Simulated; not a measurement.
## Molecular dynamics of Li$_{23}$Br$_{8}$O$_{8}$, charge -1

Input:

```yaml
crystal:
  lattice:
    - [8.19312, 0.0, 0.0]
    - [0.0, 8.19312, 0.0]
    - [0.0, 0.0, 8.19312]
  atoms:
    - { symbol: Li, position: [0.25, 0.0, 0.0] }
    - { symbol: Li, position: [0.0, 0.25, 0.0] }
    - { symbol: Li, position: [0.0, 0.0, 0.25] }
    - { symbol: Br, position: [0.25, 0.25, 0.25] }
    - { symbol: O, position: [0.0, 0.0, 0.0] }
    - { symbol: Li, position: [0.25, 0.0, 0.5] }
    - { symbol: Li, position: [0.0, 0.25, 0.5] }
    - { symbol: Li, position: [0.0, 0.0, 0.75] }
    - { symbol: Br, position: [0.25, 0.25, 0.75] }
    - { symbol: O, position: [0.0, 0.0, 0.5] }
    - { symbol: Li, position: [0.25, 0.5, 0.0] }
    - { symbol: Li, position: [0.0, 0.75, 0.0] }
    - { symbol: Li, position: [0.0, 0.5, 0.25] }
    - { symbol: Br, position: [0.25, 0.75, 0.25] }
    - { symbol: O, position: [0.0, 0.5, 0.0] }
    - { symbol: Li, position: [0.25, 0.5, 0.5] }
    - { symbol: Li, position: [0.0, 0.75, 0.5] }
    - { symbol: Li, position: [0.0, 0.5, 0.75] }
    - { symbol: Br, position: [0.25, 0.75, 0.75] }
    - { symbol: O, position: [0.0, 0.5, 0.5] }
    - { symbol: Li, position: [0.75, 0.0, 0.0] }
    - { symbol: Li, position: [0.5, 0.25, 0.0] }
    - { symbol: Li, position: [0.5, 0.0, 0.25] }
    - { symbol: Br, position: [0.75, 0.25, 0.25] }
    - { symbol: O, position: [0.5, 0.0, 0.0] }
    - { symbol: Li, position: [0.75, 0.0, 0.5] }
    - { symbol: Li, position: [0.5, 0.0, 0.75] }
    - { symbol: Br, position: [0.75, 0.25, 0.75] }
    - { symbol: O, position: [0.5, 0.0, 0.5] }
    - { symbol: Li, position: [0.75, 0.5, 0.0] }
    - { symbol: Li, position: [0.5, 0.75, 0.0] }
    - { symbol: Li, position: [0.5, 0.5, 0.25] }
    - { symbol: Br, position: [0.75, 0.75, 0.25] }
    - { symbol: O, position: [0.5, 0.5, 0.0] }
    - { symbol: Li, position: [0.75, 0.5, 0.5] }
    - { symbol: Li, position: [0.5, 0.75, 0.5] }
    - { symbol: Li, position: [0.5, 0.5, 0.75] }
    - { symbol: Br, position: [0.75, 0.75, 0.75] }
    - { symbol: O, position: [0.5, 0.5, 0.5] }
total_charge: -1
basis:
  ecutwfc: 420.0
kpoints:
  mp_grid: { grid: [1, 1, 1] }
hamiltonian:
  xc: pbe
scf:
  occupations: { method: fermi_dirac, width: 0.05 }
  lower_state_search: "off"
md:
  timestep: 1
  n_steps: 300
  ensemble: nvt_nose_hoover
  temperature: 900.0
  initial_velocities: maxwell_boltzmann
  seed: 290030
  nose_hoover: { tau: 50.0, chain_length: 1 }
```

Command:

```bash
$ dft run input.yaml --threads 1 --pin off --max-ram 3072MiB --backend cpu --events-out ev --progress --plain --runs-dir out
```

It starts from an unrelaxed structure (largest force component 1.49 eV/Å).

Output, in part (step lines):

```
md step     0: t =     0.00 fs  T =   900.0 K  F+E_penalty+E_count = -31551.77888553 eV  E_kin = 4.420692 eV  conserved = -31547.35819357 eV  (8 SCF iters)
md step     1: t =     1.00 fs  T =   894.3 K  F+E_penalty+E_count = -31551.75069455 eV  E_kin = 4.392551 eV  conserved = -31547.35814631 eV  (6 SCF iters)
md step     2: t =     2.00 fs  T =   886.1 K  F+E_penalty+E_count = -31551.71063990 eV  E_kin = 4.352575 eV  conserved = -31547.35809356 eV  (6 SCF iters)
md step     3: t =     3.00 fs  T =   875.8 K  F+E_penalty+E_count = -31551.65953453 eV  E_kin = 4.301608 eV  conserved = -31547.35803620 eV  (6 SCF iters)
md step     4: t =     4.00 fs  T =   863.3 K  F+E_penalty+E_count = -31551.59826583 eV  E_kin = 4.240572 eV  conserved = -31547.35797568 eV  (6 SCF iters)
md step     5: t =     5.00 fs  T =   849.1 K  F+E_penalty+E_count = -31551.52778165 eV  E_kin = 4.170460 eV  conserved = -31547.35791005 eV  (3 SCF iters)
md step     6: t =     6.00 fs  T =   833.1 K  F+E_penalty+E_count = -31551.44907601 eV  E_kin = 4.092309 eV  conserved = -31547.35784521 eV  (3 SCF iters)
md step     7: t =     7.00 fs  T =   815.8 K  F+E_penalty+E_count = -31551.36317451 eV  E_kin = 4.007190 eV  conserved = -31547.35778377 eV  (3 SCF iters)
[... lines left out ...]
```

The steps, from the saved trajectory:

| time (fs) | T (K) | potential energy less start (eV) | conserved less start (meV/atom) |
| --- | --- | --- | --- |
| 0.0 | 900 | 0.000 | 0.00 |
| 10.0 | 758 | 0.706 | 0.02 |
| 20.0 | 550 | 1.773 | 0.02 |
| 30.0 | 426 | 2.483 | 0.04 |
| 40.0 | 497 | 2.324 | 0.02 |
| 50.0 | 634 | 1.991 | 0.02 |
| 60.0 | 697 | 2.164 | 0.02 |
| 70.0 | 670 | 2.846 | 0.04 |
| 80.0 | 757 | 3.053 | 0.03 |
| 90.0 | 821 | 3.515 | 0.03 |
| 100.0 | 884 | 4.032 | 0.07 |
| 110.0 | 1101 | 3.974 | 0.04 |
| 120.0 | 1009 | 5.420 | 0.11 |
| 130.0 | 1109 | 5.821 | 0.11 |
| 140.0 | 1304 | 5.815 | 0.12 |
| 150.0 | 1383 | 6.239 | 0.11 |
| 160.0 | 1305 | 7.153 | 0.16 |
| 170.0 | 1494 | 6.502 | 0.13 |
| 180.0 | 1483 | 6.482 | 0.08 |
| 190.0 | 1063 | 8.207 | 0.21 |
| 200.0 | 1275 | 6.717 | 0.09 |
| 210.0 | 1306 | 5.866 | 0.13 |
| 220.0 | 1337 | 4.753 | 0.06 |
| 230.0 | 1205 | 4.271 | 0.05 |
| 240.0 | 1063 | 3.807 | 0.06 |
| 250.0 | 903 | 3.498 | 0.06 |
| 260.0 | 769 | 3.246 | 0.06 |
| 270.0 | 765 | 2.467 | 0.04 |
| 280.0 | 724 | 1.919 | 0.02 |
| 290.0 | 597 | 1.943 | 0.03 |
| 300.0 | 532 | 1.826 | 0.02 |

The run went to its last step. The conserved energy stayed within 0.22 meV per atom of its start (net change 0.024 meV per atom), so the integration is sound. The mean temperature of the second half is 20 % above the set value. A run of 0.3 ps of so small a system gives no equilibrium averages. Limits of this set-up: coarse k mesh, charged cell in a uniform background, uncorrected.

Mean squared displacements from the first frame to the last, about the centre of mass: Li 0.50 Å², Br 0.07 Å², O 0.06 Å².

Last frame:

```xyz
39
Lattice="8.1931 0.0000 0.0000 0.0000 8.1931 0.0000 0.0000 0.0000 8.1931" Properties=species:S:1:pos:R:3
Li 2.133 0.059 0.045
Li -0.088 2.182 -0.244
Li 0.056 -0.167 1.979
Br 2.194 1.888 1.972
O -0.055 0.016 0.022
Li 4.164 2.226 3.928
Li 0.327 1.678 4.057
Li -0.023 0.042 6.206
Br 2.200 2.139 6.215
O -0.314 0.023 4.135
Li 2.192 3.886 -0.108
Li 0.230 5.814 -0.017
Li 0.049 3.702 2.000
Br 1.932 6.436 2.138
O 0.198 3.965 0.025
Li 1.961 4.202 3.901
Li 0.085 6.319 4.100
Li -0.001 3.884 6.275
Br 1.917 6.117 6.320
O 0.081 3.907 3.950
Li 6.067 0.018 -0.246
Li 4.211 2.026 0.340
Li 4.062 -0.177 2.376
Br 6.262 2.042 2.122
O 3.935 -0.120 -0.113
Li 6.036 -0.128 4.374
Li 3.683 -0.058 6.031
Br 6.142 2.228 5.973
O 4.288 0.033 4.274
Li 6.048 3.945 0.112
Li 4.017 6.126 0.043
Li 4.085 4.101 2.336
Br 5.989 6.149 2.027
O 4.149 4.075 0.244
Li 6.299 3.695 4.288
Li 3.814 6.329 4.171
Li 4.073 3.883 6.136
Br 6.023 5.848 5.882
O 3.782 4.073 4.197
```

Time of the run: 12 min on 1 thread of Intel(R) Xeon(R) Platinum 8488C (Sapphire Rapids), on a shared host, peak memory 0.72 GiB.
